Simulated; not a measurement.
# BiPt: response to strain

BiPt is deformed so: zz strain of +2 %. What stress and forces result, by LAPW, PAW and all-electron datasets made for the crystal?

Computed with an electronic-structure code (DFT LDA, scalar-relativistic, unless a step's input says otherwise).

### 1 The structure to begin with

The structure is hexagonal, space group P6_3/mmc (No. 194). Conventional cell: a = 4.315 Å, b = 4.315 Å, c = 5.490 Å, α = 90.00°, β = 90.00°, γ = 120.00°. Bi (site symmetry -6m2) has 6 Pt at 2.84 Å in its first shell of neighbours. Around Pt (site symmetry -3m) lie 2 Pt at 2.75 Å and 6 Bi at 2.84 Å.

Coordinates:

```cif
data_structure
_symmetry_space_group_name_H-M 'P6_3/mmc'
_symmetry_Int_Tables_number 194
_cell_length_a 4.3150
_cell_length_b 4.3150
_cell_length_c 5.4900
_cell_angle_alpha 90.000
_cell_angle_beta 90.000
_cell_angle_gamma 120.000
_cell_volume 88.52
loop_
_atom_site_label
_atom_site_type_symbol
_atom_site_symmetry_multiplicity
_atom_site_Wyckoff_symbol
_atom_site_fract_x
_atom_site_fract_y
_atom_site_fract_z
_atom_site_occupancy
Bi1 Bi 2 c 0.33333 0.66667 0.25000 1
Pt1 Pt 2 a 0.00000 0.00000 0.00000 1
```

The file gives the conventional cell by its symmetry; the runs use the cell typed in the input.

Atoms are numbered in the order of the input: Bi1, Bi2, Pt3, Pt4.

### 2 After the deformation

Space group P6_3/mmc before, P6_3/mmc after.

### 3 Full-potential LAPW

The input, input.yaml:

```yaml
crystal:
  lattice:
    - [4.3150001657, 0.0, 0.0]
    - [-2.1575000829, 3.7368997608, 0.0]
    - [0.0, 0.0, 5.5998]
  atoms:
    - { symbol: Bi, position: [0.3333333333, 0.6666666667, 0.25] }
    - { symbol: Bi, position: [0.6666666667, 0.3333333333, 0.75] }
    - { symbol: Pt, position: [0.0, 0.0, 0.0] }
    - { symbol: Pt, position: [0.0, 0.0, 0.5] }
kpoints:
  mp_grid: { grid: [9, 9, 6] }
  band_path:
    path:
      - [0.0, 0.0, 0.0]
      - [0.5, 0.0, 0.0]
      - [0.3333333333, 0.3333333333, 0.0]
      - [0.0, 0.0, 0.0]
      - [0.0, 0.0, 0.5]
      - [0.5, 0.0, 0.5]
      - [0.3333333333, 0.3333333333, 0.5]
      - [0.0, 0.0, 0.5]
      - [0.5, 0.0, 0.5]
    npoints: 5
scf:
  occupations: { method: fermi_dirac, width: 0.05 }
hamiltonian:
  xc: lda
  pseudopotentials: { kind: all_electron, lapw: { basis_error: 0.0005 } }
output:
  forces: true
  stress: true
  eigenvalues: true
```

The run is started by

```console
> dft run input.yaml --threads 1 --pin off --max-ram 4096MiB --backend cpu --events-out ev --progress --plain --runs-dir out
```

The program printed, cut to the lines that bear on the results:

```text
LAPW: plane waves up to 8.630 Å⁻¹, error target 5.0e-4 eV per atom; small_component_spin mean_spin; Pt in spheres of 1.400 Å, 42 of its electrons in bands, Dirac shells []; Bi in spheres of 1.408 Å, 37 of its electrons in bands, Dirac shells []
[...]
Pseudopotentials: kind: all_electron
Pseudopotential: Bi, LAPW, valence charge 37, Koelling and Harmon's equation, gaussian nucleus
Pseudopotential: Pt, LAPW, valence charge 42, Koelling and Harmon's equation, gaussian nucleus
Functional definition: SPW92
[...]
Crystal: 4 atoms, lattice volume = 90.295 Å³
Basis set: ecut = 283.7876614845911 eV, 981 PW (Γ), exchange–correlation at level 2
Bands: 95, of which v1, the nominal top of the filled ones, is band 79 counted from 1 (78 counted from 0)
Symmetry: 24 space group operations
Space group: P63/mmc (ITA 194), of the structure as read, at distance tolerance 4.5e-5 Å
k-points: 48 of 486
[...]
SCF iter   1: F=—  HF=-2172151.455518 eV  |F-HF|=—  |Δ(HF+E_count)|=         —  Δρ=1.77e-2  dr2=1.89e-1  ethr=1.19e-4  ⟨swp⟩=3.0  Hψ=28254  notcnv=0
[...]
the basis was enlarged: its passes take 751.8 KiB over the memory plan, 1 of 1 planned eigensolver slots
[...]
SCF iter   8: F=-2172151.011299 eV  HF=-2172151.011299 eV  |F-HF|=5.12e-9  |Δ(HF+E_count)|=   3.59e-8  Δρ=4.20e-6  dr2=1.49e-8  ethr=1.26e-10  ⟨swp⟩=2.0  Hψ=13296  notcnv=0
[...]
NSCF: frozen V_eff on 41 k-points
SCF converged after 8 iterations
Free energy (F): -2172151.011299 eV
[...]
E sigma→0 (E₀):  -2172151.001079 eV
Entropy (-TS):   -0.020440 eV (-5.110 meV/atom)
Fermi energy:    20.194235 eV
[...]
--- Forces (eV/Å), atoms counted from 1 ---
  atom   1  Bi    -0.00000000     0.00000000    -0.00000000
  atom   2  Bi     0.00000000     0.00000000     0.00000000
  atom   3  Pt    -0.00000000    -0.00000000    -0.00000000
  atom   4  Pt    -0.00000000    -0.00000000    -0.00000000
[...]
--- Stress (GPa, compression-positive) ---
       -1.722564      -0.000000      -0.000000
        0.000000      -1.722564       0.000000
       -0.000000       0.000000      -4.908229
  P = ⅓ Tr σ = -2.7845 GPa (-27.845 kbar)
--- Band table (eV; the first three rows and the last of 48) ---
[...]
```

Run time: 2.6 min. Hardware: 1 thread of Arm Neoverse V2, shared host; peak memory 0.95 GiB.

Read from it: pressure -2.78 GPa; no gap.

### 4 Frozen-core PAW

The input, input.yaml:

```yaml
crystal:
  lattice:
    - [4.3150001657, 0.0, 0.0]
    - [-2.1575000829, 3.7368997608, 0.0]
    - [0.0, 0.0, 5.5998]
  atoms:
    - { symbol: Bi, position: [0.3333333333, 0.6666666667, 0.25] }
    - { symbol: Bi, position: [0.6666666667, 0.3333333333, 0.75] }
    - { symbol: Pt, position: [0.0, 0.0, 0.0] }
    - { symbol: Pt, position: [0.0, 0.0, 0.5] }
kpoints:
  mp_grid: { grid: [9, 9, 6] }
scf:
  occupations: { method: fermi_dirac, width: 0.05 }
hamiltonian:
  xc: lda
  pseudopotentials: { kind: paw }
output:
  forces: true
  stress: true
  eigenvalues: true
  efg: { contact_densities: true }
  write_density: true
  write_potential: true
  elf: true
  volumetric_format: npy
```

The run is started by

```console
> dft run input.yaml --threads 1 --pin off --max-ram 4096MiB --backend cpu --events-out ev --progress --plain --runs-dir out
```

The program printed, cut to the lines that bear on the results:

```text
Pt, Bi: output.efg is read without spin–orbit coupling, which moves field gradients at and beside such atoms by some per cent and up to a factor of two; PAW files take it under magnetization.noncollinear and magnetization.spin_orbit
[...]
Pseudopotentials: kind: paw
Pseudopotential: Bi, paw, valence charge 15, recommended cutoff 420 eV (normal)
Pseudopotential: Pt, paw, valence charge 18, recommended cutoff 420 eV (normal)
[... 1 set-up line as earlier in the session ...]
[...]
Crystal: 4 atoms, lattice volume = 90.295 Å³
Basis set: ecut = 420 eV, 1753 PW (Γ)
Bands: 40, of which v1, the nominal top of the filled ones, is band 33 counted from 1 (32 counted from 0)
[... 2 set-up lines as earlier in the session ...]
k-points: 48 of 486
[...]
--- Stress (GPa, compression-positive) ---
       -1.746635      -0.000000      -0.000000
       -0.000000      -1.746635       0.000000
       -0.000000       0.000000      -4.918536
  P = ⅓ Tr σ = -2.8039 GPa (-28.039 kbar)
--- PAW observables at the nuclei: V_zz in 10²¹ V/m², potentials from the cell's mean, atoms counted from 1 ---
  atom   1  Bi V_zz =    +0.006720   η = 0.0000   by run symmetry: allowed
            electrostatic potential = -17837.694162 V   contact ρ = 17837431.674625 e/Å³
  atom   2  Bi V_zz =    +0.006720   η = 0.0000   by run symmetry: allowed
            electrostatic potential = -17837.694162 V   contact ρ = 17837431.674625 e/Å³
  atom   3  Pt V_zz =    -9.023774   η = 0.0000   by run symmetry: allowed
            electrostatic potential = -16121.181158 V   contact ρ = 12038608.512007 e/Å³
  atom   4  Pt V_zz =    -9.023774   η = 0.0000   by run symmetry: allowed
            electrostatic potential = -16121.181158 V   contact ρ = 12038608.512007 e/Å³
--- Band table (eV; the first three rows and the last of 48) ---
[...]
```

It took 13 s on 1 thread of Arm Neoverse V2, shared host; peak memory 0.5 GiB.

Result: pressure -2.80 GPa; no gap; Vzz Bi1 0.01 (η = 0.00), Pt3 -9.02 (η = 0.00) (10²¹ V/m²).

Density in a lattice plane of the grid's cell (edges 4.32 and 5.60 Å, at 0.000 of the third edge), which holds Pt.

Ten even steps from ' ' (0.11 e/Å³) to '@' (12.05 e/Å³):
```
%%##==::                      ::==##
====::..                      ..::==
....                              ..
                                    
                                    
                                    
....                              ..
====::..                      ..::==
%%##==::                      ::==##
@@%%**::                      ::**%%
%%##==::                      ::==##
====::..                      ..::==
....                              ..
                                    
                                    
                                    
....                              ..
====::..                      ..::==
%%##==::                      ::==##
@@%%**::                      ::**%%
```
Columns run along the first of these edges and rows up along the second, over one cell in 18 and 20 even steps from the bottom left corner. Atoms in the plane (fractional): Pt at (0.00, 0.00), Pt at (0.00, 0.50).

ELF in the same plane.

Ten even steps from '0' (0.16) to '9' (0.68):
```
998632210001223689
886432211111223468
443222222222222234
222222223332222222
322212223332221222
222222223332222222
443222222222222234
886432211111223468
998632210001223689
999742210001224799
998632210001223689
886432211111223468
443222222222222234
222222223332222222
322212223332221222
222222223332222222
443222222222222234
886432211111223468
998632210001223689
999742210001224799
```
Columns run along the first of these edges and rows up along the second, over one cell in 18 and 20 even steps from the bottom left corner. Atoms in the plane (fractional): Pt at (0.00, 0.00), Pt at (0.00, 0.50).

Both are smooth fields of the valence electrons: close to the nuclei they are not physical.

### 5 Datasets made for this crystal

input.yaml, as its differences from that of step 4:

```diff
@@ -16,3 +16,3 @@
   xc: lda
-  pseudopotentials: { kind: paw }
+  pseudopotentials: { kind: all_electron, datasets: crystal }
 output:
@@ -22,5 +22 @@
   efg: { contact_densities: true }
-  write_density: true
-  write_potential: true
-  elf: true
-  volumetric_format: npy
```

The run is started by

```console
> dft run input.yaml --threads 1 --pin off --max-ram 4096MiB --backend cpu --events-out ev --progress --plain --runs-dir out
```

The program printed, cut to the lines that bear on the results:

```text
[...]
band count auto-derived: 31 (N_el = 50.0; filled up to band 25; 30 by the electrons, moments and atoms)
Pt, Bi: output.efg is read without spin–orbit coupling, which moves field gradients at and beside such atoms by some per cent and up to a factor of two; PAW files take it under magnetization.noncollinear and magnetization.spin_orbit
[...]
[... 1 set-up line as earlier in the session ...]
Pseudopotential: Bi, paw, valence charge 15, recommended cutoff 260 eV (normal), Koelling and Harmon's equation, gaussian nucleus
Pseudopotential: Pt, paw, valence charge 18, recommended cutoff 260 eV (normal), Koelling and Harmon's equation, gaussian nucleus
[... 1 set-up line as earlier in the session ...]
[...]
Crystal: 4 atoms, lattice volume = 90.295 Å³
Basis set: ecut = 260 eV, 879 PW (Γ)
Bands: 31, of which v1, the nominal top of the filled ones, is band 25 counted from 1 (24 counted from 0)
[...]
       -1.722664       0.000000      -0.000000
        0.000000      -1.722664       0.000000
       -0.000000       0.000000      -4.908350
  P = ⅓ Tr σ = -2.7846 GPa (-27.846 kbar)
  It holds what live shells' own plane waves past their cutoff add
--- PAW observables at the nuclei: V_zz in 10²¹ V/m², potentials from the cell's mean, atoms counted from 1 ---
  atom   1  Bi V_zz =    +0.138399   η = 0.0000   by run symmetry: allowed
            electrostatic potential = -17830.641491 V   contact ρ = 17824256.720613 e/Å³
  atom   2  Bi V_zz =    +0.138399   η = 0.0000   by run symmetry: allowed
            electrostatic potential = -17830.641491 V   contact ρ = 17824256.720613 e/Å³
  atom   3  Pt V_zz =    -9.181799   η = 0.0000   by run symmetry: allowed
            electrostatic potential = -16114.712919 V   contact ρ = 12031247.658545 e/Å³
  atom   4  Pt V_zz =    -9.181799   η = 0.0000   by run symmetry: allowed
            electrostatic potential = -16114.712919 V   contact ρ = 12031247.658545 e/Å³
--- Band table (eV; the first three rows and the last of 48) ---
[...]
```

Run time: 24 s. Hardware: 1 thread of Arm Neoverse V2, shared host; peak memory 0.87 GiB.

This run gives: pressure -2.78 GPa; no gap; Vzz Bi1 0.14 (η = 0.00), Pt3 -9.18 (η = 0.00) (10²¹ V/m²).

### 6 Side by side

Stress (GPa, compression positive):

```
          method     xx     yy     zz    yz    xz    xy
            LAPW  -1.72  -1.72  -4.91  0.00  0.00  0.00
             PAW  -1.75  -1.75  -4.92  0.00  0.00  0.00
crystal datasets  -1.72  -1.72  -4.91  0.00  0.00  0.00
```

| method | pressure (GPa) | Vzz Bi1 (10²¹ V/m²) | Vzz Pt3 (10²¹ V/m²) | SCF cycles, by the record's count |
| --- | --- | --- | --- | --- |
| LAPW | -2.78 | – | – | 8 |
| PAW | -2.80 | 0.01 | -9.02 | 6 |
| crystal datasets | -2.78 | 0.14 | -9.18 | 10 |

### 7 Results

| quantity | value |
| --- | --- |
| pressure | LAPW -2.78, PAW -2.80, crystal datasets -2.78 GPa |
| largest shear or deviatoric stress (LAPW) | 2.12 GPa |

The largest part of the stress beyond the pressure is 2.12 GPa in size, in the zz component; the atoms are carried along and not relaxed. No run of the undeformed cell stands beside it, so pressure and stress hold what the given cell had before the change, as far as its symmetry allows. PAW: stress within 0.03 GPa of LAPW. Crystal datasets: stress within 0.01 GPa of LAPW. Spin-orbit coupling is left out, though the cell holds Bi; in elements this heavy it can shift bands and gaps by tenths of an eV.
